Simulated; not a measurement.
# BeRu3: which structure is lowest

Which of 2 starting structures gives the lowest energy for BeRu3? Each is relaxed alike.

Program: an electronic-structure code. Level of theory: DFT PBE, scalar-relativistic, plane waves, PAW. These are calculated values, not measurements.

## 1. The structure to begin with

The structure is tetragonal, space group I4/mmm (No. 139). Conventional cell: a = 3.612 Å, b = 3.612 Å, c = 7.907 Å, α = 90.00°, β = 90.00°, γ = 90.00°. Be (site symmetry 4/mmm) is surrounded by 12 Ru at 2.55 to 2.68 Å. Ru (site symmetry -4m2) is surrounded by 8 Ru at 2.55 to 2.68 Å and 4 Be at 2.68 Å. Ru (site symmetry 4/mmm) has 4 Be at 2.55 Å and 8 Ru at 2.68 Å as nearest neighbours.

As a file:

```cif
data_structure
_symmetry_space_group_name_H-M 'I4/mmm'
_symmetry_Int_Tables_number 139
_cell_length_a 3.6115
_cell_length_b 3.6115
_cell_length_c 7.9068
_cell_angle_alpha 90.000
_cell_angle_beta 90.000
_cell_angle_gamma 90.000
_cell_volume 103.13
loop_
_atom_site_label
_atom_site_type_symbol
_atom_site_symmetry_multiplicity
_atom_site_Wyckoff_symbol
_atom_site_fract_x
_atom_site_fract_y
_atom_site_fract_z
_atom_site_occupancy
Be1 Be 2 a 0.00000 0.00000 0.00000 1
Ru1 Ru 4 d 0.00000 0.50000 0.25000 1
Ru2 Ru 2 b 0.50000 0.50000 0.00000 1
```

This is candidate A: structure listed in a database for this formula (I4/mmm, No. 139).

## 2. Quick check of gap, pressure and forces (candidate A)

input.yaml

```yaml
crystal:
  lattice:
    - [-1.805761, 1.805761, 3.953395]
    - [1.805761, -1.805761, 3.953395]
    - [1.805761, 1.805761, -3.953395]
  atoms:
    - { symbol: Be, position: [0.0, 0.0, 0.0] }
    - { symbol: Ru, position: [0.75, 0.25, 0.5] }
    - { symbol: Ru, position: [0.25, 0.75, 0.5] }
    - { symbol: Ru, position: [0.5, 0.5, 0.0] }
basis:
  ecutwfc: 420
kpoints:
  mp_grid: { grid: [8, 8, 8] }
hamiltonian:
  xc: pbe
scf:
  occupations: { method: gaussian, width: 0.1 }
  lower_state_search: "off"
output:
  forces: true
  stress: true
  eigenvalues: true
```

Command:

```bash
> dft run input.yaml --threads 1 --pin off --max-ram 2560MiB --backend cpu --events-out ev --progress --plain --runs-dir out
```

Log (excerpt; [...] marks lines left out):

```text
[...]
SCF converged after 6 iterations
Free energy (F): -17728.412317 eV
[...]
E sigma→0 (E₀):  -17728.401290 eV
Entropy (-TS):   -0.022054 eV (-5.514 meV/atom)
Fermi energy:    19.523805 eV
[...]
--- Forces (eV/Å), atoms counted from 1 ---
  atom   1  Be     0.00000000     0.00000000    -0.00000000
  atom   2  Ru     0.00000000    -0.00000000     0.00000000
  atom   3  Ru     0.00000000     0.00000000     0.00000000
  atom   4  Ru     0.00000000     0.00000000     0.00000000
[...]
--- Stress (GPa, compression-positive) ---
       -2.193982       0.000000      -0.000000
        0.000000      -2.193982       0.000000
       -0.000000       0.000000      -1.888054
  P = ⅓ Tr σ = -2.0920 GPa (-20.920 kbar)
--- Band table (eV; the first three rows and the last of 59) ---
[...]
```

It took 4.6 s on 1 thread of Arm Neoverse V1, shared host; peak memory 0.35 GiB.

From the probe: pressure -2.1 GPa, largest force 0.00 eV/Å, gap on this mesh none (metal). The gap decides the next run's mesh: 18×18×18 points.

## 3. Full relaxation (candidate A)

Changes to input.yaml since step 2:

```diff
@@ -13,3 +13,3 @@
 kpoints:
-  mp_grid: { grid: [8, 8, 8] }
+  mp_grid: { grid: [18, 18, 18] }
 hamiltonian:
@@ -18,3 +18,2 @@
   occupations: { method: gaussian, width: 0.1 }
-  lower_state_search: "off"
 output:
@@ -23 +22,6 @@
   eigenvalues: true
+relax:
+  adjacent_minimum: "off"
+  f_tol: 0.01
+  max_steps: 80
+  cell: { stress_tol: 0.05 }
```

Command:

```bash
> dft run input.yaml --threads 1 --pin off --max-ram 2560MiB --backend cpu --events-out ev --progress --plain --runs-dir out
```

Log:

```text
Warning: RAYON_NUM_THREADS=1 ignored (pool sized by the plan → 1); use --threads N
Engine: dft, aarch64-unknown-linux-gnu
Pseudopotentials: kind: paw
Pseudopotential: Be, paw, valence charge 2, recommended cutoff 420 eV (normal), Be.paw
Pseudopotential: Ru, paw, valence charge 16, recommended cutoff 420 eV (normal), Ru.paw
Functional definition: PBE
  parameter kappa = 0.804
  parameter beta = 0.06672455060314922
  exchange = pbe_x(kappa = kappa, mu = beta*pi^2/3)
  correlation = pbe_c(beta = beta)
Crystal: 4 atoms, lattice volume = 51.564 Å³
Basis set: ecut = 420 eV, 1001 PW (Γ), exchange–correlation on 64×64×64 points (8 copies of the dense FFT grid, shifted against one another)
Bands: 30, of which v1, the nominal top of the filled ones, is band 25 counted from 1 (24 counted from 0)
Symmetry: 16 space group operations
Space group: I4/mmm (ITA 139), of the structure as read, at distance tolerance 3.7e-5 Å
k-points: 480 of 5832
Non-local potential: Be, projectors of the file, l = 0: 2, l = 1: 2, l = 2: 1
Non-local potential: Ru, projectors of the file, l = 0: 3, l = 1: 2, l = 2: 2, l = 3: 1
PAW form: soft (Blöchl's): semilocal exchange-correlation on the pseudo side does not see the compensation charge
PAW one-centre angular grid: Be, 110 points (default); XC on 64 Gauss nodes
PAW one-centre angular grid: Ru, 590 points (default); XC on 64 Gauss nodes
Initial density: superposition of atomic densities (neutral atoms: chi_scale 0, normalization atom), corrected by the library's trained network
Initial wavefunctions: pseudopotential atomic-orbital guess
Functional: x = pbe(κ = 0.804, μ = 0.2195149727645171), c = pbe(β = 0.06672455060314922)
SCF iter   1: F=—  HF=-17728.425748 eV  |F-HF|=—  |Δ(HF+E_count)|=         —  Δρ=1.01e-2  dr2=5.49e-2  ethr=1.77e-3  ⟨swp⟩=5.0  Hψ=56484  notcnv=0
preconditioner: auto → Kerker (q_TF=auto, 2.714 Å⁻¹)  [metal: Δε(μ)=0.002 eV  Ē_g=4.739 eV  σ=0.100 eV  W_gap=0.01  n_scr=14 (ndim 8)  ℏωp=26.4 eV  f_vac=0.000  D(μ)=3.59/eV (n_scr^D=36)]
SCF iter   2: F=—  HF=-17728.422175 eV  |F-HF|=—  |Δ(HF+E_count)|=   3.57e-3  Δρ=4.91e-3  dr2=1.53e-2  ethr=1.10e-4  ⟨swp⟩=1.1  Hψ=18323  notcnv=0
SCF iter   3: F=—  HF=-17728.420665 eV  |F-HF|=—  |Δ(HF+E_count)|=   1.51e-3  Δρ=7.90e-4  dr2=4.53e-4  ethr=3.05e-5  ⟨swp⟩=1.2  Hψ=14917  notcnv=0
SCF iter   4: F=—  HF=-17728.420547 eV  |F-HF|=—  |Δ(HF+E_count)|=   1.19e-4  Δρ=1.87e-4  dr2=1.36e-5  ethr=9.05e-7  ⟨swp⟩=2.0  Hψ=24701  notcnv=0
SCF iter   5: F=—  HF=-17728.420552 eV  |F-HF|=—  |Δ(HF+E_count)|=   5.71e-6  Δρ=5.91e-5  dr2=1.24e-6  ethr=2.71e-8  ⟨swp⟩=2.0  Hψ=22157  notcnv=0
SCF iter   6: F=-17728.420552 eV  HF=-17728.420552 eV  |F-HF|=4.47e-8  |Δ(HF+E_count)|=   9.39e-9  Δρ=1.39e-5  dr2=8.82e-8  ethr=2.00e-10  ⟨swp⟩=3.9  Hψ=62194  notcnv=0
SCF 1 converged in 6 iterations: F = -17728.420552 eV  dr2 = 8.82e-8
relax step   1: F+E_penalty+E_count = -17728.42055238 eV  Δ(F+E_penalty+E_count) = +0.000e0 eV  max|allowed force component| = 6.072e-18 eV/Å  Δτ_max = 0.0000 Å  P = -2.172 GPa  Ω = 51.564 Å³  (6 SCF iters, dr2 threshold 1.00e-7 eV, accepted)
Crystal: 4 atoms, lattice volume = 50.748 Å³
Basis set: ecut = 420 eV, 993 PW (Γ), exchange–correlation on 64×64×64 points (8 copies of the dense FFT grid, shifted against one another)
Initial density: handed on by an earlier stage of this run
Initial wavefunctions: those handed on with the density
iter 1 solved again at ethr=5.58e-6 eV; its pass at ethr=3.10e-3 eV (dr2=2.79e-3 eV) is discarded
SCF iter   1: F=—  HF=-17728.422502 eV  |F-HF|=—  |Δ(HF+E_count)|=         —  Δρ=1.71e-3  dr2=2.62e-3  ethr=5.58e-6  ⟨swp⟩=2.0  Hψ=65277  notcnv=0
preconditioner: auto → Kerker (q_TF=auto, 2.722 Å⁻¹)  [metal: Δε(μ)=0.002 eV  Ē_g=4.835 eV  σ=0.100 eV  W_gap=0.01  n_scr=14 (ndim 8)  ℏωp=26.6 eV  f_vac=0.000  D(μ)=3.47/eV (n_scr^D=36)]
SCF iter   2: F=—  HF=-17728.422015 eV  |F-HF|=—  |Δ(HF+E_count)|=   4.87e-4  Δρ=9.33e-4  dr2=8.14e-4  ethr=5.24e-6  ⟨swp⟩=1.2  Hψ=14500  notcnv=0
SCF iter   3: F=—  HF=-17728.421830 eV  |F-HF|=—  |Δ(HF+E_count)|=   1.85e-4  Δρ=1.77e-4  dr2=2.15e-5  ethr=1.63e-6  ⟨swp⟩=2.0  Hψ=20198  notcnv=0
SCF iter   4: F=—  HF=-17728.421830 eV  |F-HF|=—  |Δ(HF+E_count)|=   1.18e-7  Δρ=4.24e-5  dr2=1.29e-6  ethr=4.30e-8  ⟨swp⟩=2.1  Hψ=21394  notcnv=0
iter 5 did not close the SCF: its close was put off for the readings that it lacked (scf_convergence_deferred on its scf_iter line)
SCF iter   5: F=-17728.421830 eV  HF=-17728.421830 eV  |F-HF|=7.95e-8  |Δ(HF+E_count)|=   2.52e-7  Δρ=1.35e-5  dr2=1.11e-7  ethr=2.58e-9  ⟨swp⟩=2.0  Hψ=20633  notcnv=0
SCF iter   6: F=-17728.421830 eV  HF=-17728.421830 eV  |F-HF|=2.54e-9  |Δ(HF+E_count)|=   2.43e-8  Δρ=2.55e-6  dr2=3.79e-9  ethr=2.22e-10  ⟨swp⟩=1.9  Hψ=46432  notcnv=0
SCF 2 converged in 6 iterations: F = -17728.421830 eV  dr2 = 3.79e-9
relax step   2: F+E_penalty+E_count = -17728.42183001 eV  Δ(F+E_penalty+E_count) = -1.278e-3 eV  max|allowed force component| = 1.908e-17 eV/Å  Δτ_max = 0.0000 Å  P = +1.885 GPa  Ω = 50.748 Å³  energy of the carried Pulay correction = +3.434e-4 eV  (6 SCF iters, dr2 threshold 4.00e-7 eV, accepted)
Crystal: 4 atoms, lattice volume = 51.124 Å³
iter 1 solved again at ethr=1.06e-6 eV; its pass at ethr=3.10e-3 eV (dr2=5.32e-4 eV) is discarded
SCF iter   1: F=—  HF=-17728.424019 eV  |F-HF|=—  |Δ(HF+E_count)|=         —  Δρ=7.96e-4  dr2=5.62e-4  ethr=1.06e-6  ⟨swp⟩=2.0  Hψ=63966  notcnv=0
preconditioner: auto → Kerker (q_TF=auto, 2.718 Å⁻¹)  [metal: Δε(μ)=0.002 eV  Ē_g=4.788 eV  σ=0.100 eV  W_gap=0.01  n_scr=14 (ndim 8)  ℏωp=26.5 eV  f_vac=0.000  D(μ)=3.53/eV (n_scr^D=36)]
SCF iter   2: F=—  HF=-17728.423917 eV  |F-HF|=—  |Δ(HF+E_count)|=   1.02e-4  Δρ=4.23e-4  dr2=1.64e-4  ethr=1.06e-6  ⟨swp⟩=1.8  Hψ=16525  notcnv=0
SCF iter   3: F=—  HF=-17728.423882 eV  |F-HF|=—  |Δ(HF+E_count)|=   3.43e-5  Δρ=8.18e-5  dr2=6.85e-6  ethr=3.27e-7  ⟨swp⟩=2.0  Hψ=19943  notcnv=0
iter 4 did not close the SCF: its close was put off for the readings that it lacked (scf_convergence_deferred on its scf_iter line)
SCF iter   4: F=-17728.423880 eV  HF=-17728.423880 eV  |F-HF|=8.47e-8  |Δ(HF+E_count)|=   2.23e-6  Δρ=1.73e-5  dr2=1.63e-7  ethr=1.37e-8  ⟨swp⟩=2.0  Hψ=19904  notcnv=0
iter 5 did not close the SCF: its close was put off for the readings that it lacked (scf_convergence_deferred on its scf_iter line)
SCF iter   5: F=-17728.423880 eV  HF=-17728.423880 eV  |F-HF|=5.42e-10  |Δ(HF+E_count)|=   3.92e-8  Δρ=2.74e-6  dr2=2.31e-9  ethr=3.26e-10  ⟨swp⟩=2.0  Hψ=19994  notcnv=0
SCF iter   6: F=-17728.423880 eV  HF=-17728.423880 eV  |F-HF|=2.58e-10  |Δ(HF+E_count)|=  3.89e-10  Δρ=8.66e-7  dr2=4.06e-10  ethr=4.62e-12  ⟨swp⟩=1.0  Hψ=42729  notcnv=0
SCF 3 converged in 6 iterations: F = -17728.423880 eV  dr2 = 4.06e-10
relax step   3: F+E_penalty+E_count = -17728.42388011 eV  Δ(F+E_penalty+E_count) = -2.050e-3 eV  max|allowed force component| = 9.541e-18 eV/Å  Δτ_max = 0.0000 Å  P = -0.025 GPa  Ω = 51.124 Å³  energy of the carried Pulay correction = +1.850e-4 eV  (6 SCF iters, dr2 threshold 4.00e-7 eV, accepted)
Crystal: 4 atoms, lattice volume = 51.120 Å³
iter 1 solved again at ethr=4.11e-9 eV; its pass at ethr=3.10e-3 eV (dr2=2.05e-6 eV) is discarded
SCF iter   1: F=—  HF=-17728.423885 eV  |F-HF|=—  |Δ(HF+E_count)|=         —  Δρ=5.55e-5  dr2=1.34e-6  ethr=4.11e-9  ⟨swp⟩=3.0  Hψ=69740  notcnv=0
preconditioner: auto → Kerker (q_TF=auto, 2.718 Å⁻¹)  [metal: Δε(μ)=0.001 eV  Ē_g=4.789 eV  σ=0.100 eV  W_gap=0.01  n_scr=14 (ndim 8)  ℏωp=26.5 eV  f_vac=0.000  D(μ)=3.53/eV (n_scr^D=36)]
SCF iter   2: F=—  HF=-17728.423892 eV  |F-HF|=—  |Δ(HF+E_count)|=   6.93e-6  Δρ=2.69e-5  dr2=3.00e-7  ethr=2.68e-9  ⟨swp⟩=1.0  Hψ=14404  notcnv=0
iter 3 did not close the SCF: its close was put off for the readings that it lacked (scf_convergence_deferred on its scf_iter line)
SCF iter   3: F=-17728.423892 eV  HF=-17728.423892 eV  |F-HF|=2.03e-9  |Δ(HF+E_count)|=   1.71e-8  Δρ=3.69e-6  dr2=5.65e-9  ethr=6.00e-10  ⟨swp⟩=1.0  Hψ=14423  notcnv=0
iter 4 did not close the SCF: its close was put off for the readings that it lacked (scf_convergence_deferred on its scf_iter line)
SCF iter   4: F=-17728.423892 eV  HF=-17728.423892 eV  |F-HF|=8.37e-11  |Δ(HF+E_count)|=  3.46e-10  Δρ=6.59e-7  dr2=1.84e-10  ethr=1.13e-11  ⟨swp⟩=2.1  Hψ=19590  notcnv=0
iter 5 did not close the SCF: its close was put off for the readings that it lacked (scf_convergence_deferred on its scf_iter line)
SCF iter   5: F=-17728.423892 eV  HF=-17728.423892 eV  |F-HF|=0.00e0  |Δ(HF+E_count)|=  4.00e-11  Δρ=1.47e-7  dr2=1.03e-11  ethr=1.00e-12  ⟨swp⟩=1.3  Hψ=15259  notcnv=0
SCF iter   6: F=-17728.423892 eV  HF=-17728.423892 eV  |F-HF|=0.00e0  |Δ(HF+E_count)|=    0.00e0  Δρ=4.00e-8  dr2=6.36e-13  ethr=1.00e-12  ⟨swp⟩=1.8  Hψ=31874  notcnv=0
SCF 4 converged in 6 iterations: F = -17728.423892 eV  dr2 = 6.36e-13
relax step   4: F+E_penalty+E_count = -17728.42389212 eV  Δ(F+E_penalty+E_count) = -1.201e-5 eV  max|allowed force component| = 1.301e-17 eV/Å  Δτ_max = 0.0000 Å  P = -0.005 GPa  Ω = 51.120 Å³  energy of the carried Pulay correction = +1.867e-4 eV  (6 SCF iters, dr2 threshold 1.33e-8 eV, accepted)
Initial wavefunctions: pseudopotential atomic-orbital guess (no wavefunctions were taken with the density)
iter 1 solved again at ethr=8.67e-8 eV; its pass at ethr=3.10e-3 eV (dr2=4.33e-5 eV) is discarded
SCF iter   1: F=—  HF=-17728.423691 eV  |F-HF|=—  |Δ(HF+E_count)|=         —  Δρ=2.60e-5  dr2=5.90e-8  ethr=8.67e-8  ⟨swp⟩=3.0  Hψ=96840  notcnv=0
SCF iter   2: F=—  HF=-17728.423698 eV  |F-HF|=—  |Δ(HF+E_count)|=   7.18e-6  Δρ=1.34e-5  dr2=1.42e-8  ethr=1.18e-10  ⟨swp⟩=2.5  Hψ=26053  notcnv=0
SCF iter   3: F=—  HF=-17728.423698 eV  |F-HF|=—  |Δ(HF+E_count)|=   5.12e-9  Δρ=1.11e-6  dr2=1.92e-10  ethr=2.85e-11  ⟨swp⟩=2.2  Hψ=25942  notcnv=0
iter 4 did not close the SCF: its close was put off for the readings that it lacked (scf_convergence_deferred on its scf_iter line)
SCF iter   4: F=-17728.423698 eV  HF=-17728.423698 eV  |F-HF|=3.64e-12  |Δ(HF+E_count)|=  5.82e-11  Δρ=1.16e-7  dr2=6.17e-12  ethr=1.00e-12  ⟨swp⟩=2.4  Hψ=20943  notcnv=0
iter 5 did not close the SCF: its close was put off for the readings that it lacked (scf_convergence_deferred on its scf_iter line)
SCF iter   5: F=-17728.423698 eV  HF=-17728.423698 eV  |F-HF|=0.00e0  |Δ(HF+E_count)|=    0.00e0  Δρ=3.53e-8  dr2=4.12e-13  ethr=1.00e-12  ⟨swp⟩=1.0  Hψ=14400  notcnv=0
iter 6 did not close the SCF: its close was put off for the readings that it lacked (scf_convergence_deferred on its scf_iter line)
SCF iter   6: F=-17728.423698 eV  HF=-17728.423698 eV  |F-HF|=3.64e-12  |Δ(HF+E_count)|=  3.64e-12  Δρ=7.19e-9  dr2=1.96e-14  ethr=1.00e-12  ⟨swp⟩=1.0  Hψ=14400  notcnv=0
iter 7 did not close the SCF: its close was put off for the readings that it lacked (scf_convergence_deferred on its scf_iter line)
SCF iter   7: F=-17728.423698 eV  HF=-17728.423698 eV  |F-HF|=3.64e-12  |Δ(HF+E_count)|=  3.64e-12  Δρ=3.17e-9  dr2=6.16e-15  ethr=1.00e-12  ⟨swp⟩=1.0  Hψ=14400  notcnv=0
SCF iter   8: F=-17728.423698 eV  HF=-17728.423698 eV  |F-HF|=0.00e0  |Δ(HF+E_count)|=    0.00e0  Δρ=6.97e-10  dr2=1.93e-16  ethr=1.00e-12  ⟨swp⟩=2.0  Hψ=31906  notcnv=0
SCF 5 converged in 8 iterations: F = -17728.423698 eV  dr2 = 1.93e-16
relax step   5: F+E_penalty+E_count = -17728.42369820 eV  Δ(F+E_penalty+E_count) = +1.939e-4 eV  max|allowed force component| = 5.204e-18 eV/Å  Δτ_max = 0.0000 Å  P = +0.001 GPa  Ω = 51.120 Å³  stress off target by 3.71e-2 GPa  SCF on the basis re-selected at this cell (its energy is not comparable with the rows above)  (8 SCF iters)
basis re-selected at this cell: Δ(F+E_penalty+E_count) = +1.939e-4 eV, ΔP = +0.005 GPa vs the last step (what re-selecting the basis moved, of the pressure what is left beyond the Pulay correction that the steps carried, after the strain that the cell walked since its last selection, with what the two solves' SCF thresholds leave and, on support functions, any second-order correction that the steps lacked; it is no measure of the basis error at this ecutwfc). This SCF's stress stands 3.71e-2 GPa from its target on what of the cell is left free (relax.cell.stress_tol is 5.00e-2 GPa) and its largest allowed force component is 5.20e-18 eV/Å (relax.f_tol is 1.00e-2 eV/Å): within both
SCF converged after 8 iterations
Free energy (F): -17728.423698 eV
Harris-Foulkes:  -17728.423698 eV  (|F-HF|=0.00e0)
Internal energy: -17728.406065 eV  (E = F + TS)
E sigma→0 (E₀):  -17728.414882 eV
Entropy (-TS):   -0.017633 eV (-4.408 meV/atom)
Fermi energy:    19.717308 eV
--- Per-component energies (eV) ---
  E_band       = -299.906111
  E_kinetic    = 1563.989142
  E_local      = -4687.289180  (includes V_loc(G=0)·N_el)
  E_nonlocal   = 1036.106944
  E_hartree    = 1596.480471
  E_xc         = -590.666213
  E_vxc        = -737.485646  (∫ρ·V_xc dr)
  E_paw        = -10442.886317  (= ΣΔE_a)
  E_vpaw       = -668.187748  (= ΣTr[D̂ρ^β])
  E_aug_tail   = -0.000564  (compensation charges beyond the density's cutoff)
  E_ewald      = -6204.140347
  E_smearing   = -0.017633  (= −TS)
  E_closure    = -0.000000  (closes the sum)
  Σ components = -17728.423698   (vs F -17728.423698, Δ=0.00e0)
--- Forces (eV/Å), atoms counted from 1 ---
  atom   1  Be     0.00000000     0.00000000     0.00000000
  atom   2  Ru     0.00000000     0.00000000     0.00000000
  atom   3  Ru     0.00000000    -0.00000000     0.00000000
  atom   4  Ru     0.00000000     0.00000000     0.00000000
  max |Σ_I F_I| component: 6.94e-18 eV/Å
--- Stress (GPa, compression-positive) ---
       -0.017742       0.000000      -0.000000
        0.000000      -0.017742       0.000000
       -0.000000       0.000000       0.037070
  P = ⅓ Tr σ = 0.0005 GPa (0.005 kbar)
--- Band table (eV; the first three rows and the last of 480) ---
  k-point 0: bands = ["-53.1770", "-52.9303", "-52.8436", "-23.4811", "-23.4811", "-23.4633", "-22.9166", "-22.8866", "-22.8866", "-22.6398", "-22.6090", "-22.6090", "11.4793", "13.9613", "14.0451", "14.5277", "15.9252", "15.9252", "16.9317", "17.1506", "17.1506", "18.9156", "19.0529", "19.5211", "20.4971", "20.4971", "20.5878", "21.2105", "23.0081", "25.4633"]
  k-point 1: bands = ["-53.1732", "-52.9336", "-52.8440", "-23.5099", "-23.4555", "-23.4324", "-22.9551", "-22.8931", "-22.8517", "-22.6424", "-22.6322", "-22.6063", "11.5653", "14.0400", "14.1072", "14.5878", "15.8308", "15.9891", "16.9562", "17.1051", "17.1406", "18.9068", "19.0859", "19.4969", "19.6212", "20.4790", "21.1100", "21.5210", "22.7916", "25.4186"]
  k-point 2: bands = ["-53.1622", "-52.9432", "-52.8452", "-23.5460", "-23.3897", "-23.3813", "-23.0077", "-22.9184", "-22.8091", "-22.6921", "-22.6506", "-22.5992", "11.8161", "14.2600", "14.2731", "14.7747", "15.5962", "16.1771", "16.9697", "17.0307", "17.1129", "18.7680", "18.8730", "19.1850", "19.4304", "20.3490", "20.8343", "22.3153", "22.5531", "25.2380"]
  k-point 479: bands = ["-53.1520", "-52.9305", "-52.8696", "-23.5370", "-23.5370", "-23.1239", "-22.9972", "-22.9092", "-22.7574", "-22.7574", "-22.6785", "-22.6785", "12.9202", "13.5643", "14.3533", "14.7865", "14.8574", "14.8574", "15.3467", "17.4096", "18.4009", "19.4248", "19.4248", "19.4273", "21.0921", "21.0921", "21.1788", "21.7086", "22.0622", "22.0622"]
--- Relaxed structure (4 steps of the walk, 4 accepted, 1 SCFs on fresh bases) ---
  F+E_penalty+E_count = -17728.42369820 eV   max|allowed force component| = 5.204e-18 eV/Å   (the final SCF, on the basis selected at the relaxed cell)
  cell:  # Å, volume = 51.1202 Å³
    - [-1.7993617399602846, 1.7993617399602846, 3.9472567704824817]
    - [1.7993617399602846, -1.7993617399602846, 3.9472567704824817]
    - [1.7993617399602846, 1.7993617399602846, -3.9472567704824817]
  atoms:
    - { symbol: Be, position: [-5.704960925823853e-36, 6.897798039465289e-36, 1.4894169686250805e-35] }
    - { symbol: Ru, position: [0.75, 0.25000000000000006, 0.5] }
    - { symbol: Ru, position: [0.25000000000000006, 0.75, 0.5] }
    - { symbol: Ru, position: [0.5, 0.5, -1.0935126497200043e-35] }
```

Wall time 3.5 min (1 thread of Arm Neoverse V1, shared host); peak memory 0.78 GiB.

Relaxation path:

| step | energy from step 1 (eV/cell) | largest force component (eV/Å) | pressure (GPa) | volume (Å³) |
| --- | --- | --- | --- | --- |
| 1 | 0.0000 | 0.0000 | -2.17 | 51.56 |
| 2 | -0.0013 | 0.0000 | 1.89 | 50.75 |
| 3 | -0.0033 | 0.0000 | -0.02 | 51.12 |
| 4 | -0.0033 | 0.0000 | 0.00 | 51.12 |
| 5 | -0.0031 | 0.0000 | 0.00 | 51.12 |

Step 1 is the start. Step 5 repeats the geometry before it on a plane-wave basis chosen anew for that cell, so its energy need not be comparable with the rows above.

Lengths and angles in the start's conventional setting:

|  | before | after | change |
| --- | --- | --- | --- |
| a (Å) | 3.612 | 3.599 | -0.4 % |
| b (Å) | 3.612 | 3.599 | -0.4 % |
| c (Å) | 7.907 | 7.895 | -0.2 % |
| volume (Å³/atom) | 12.89 | 12.78 | -0.9 % |
| shortest distance (Å) | 2.554 | 2.545 | -0.4 % |
| space group (0.01 Å) | I4/mmm | I4/mmm | same |

Forces and stress were held to the start's 16 operations: a distortion of lower symmetry was not tested.

[end of part 1 of 3]
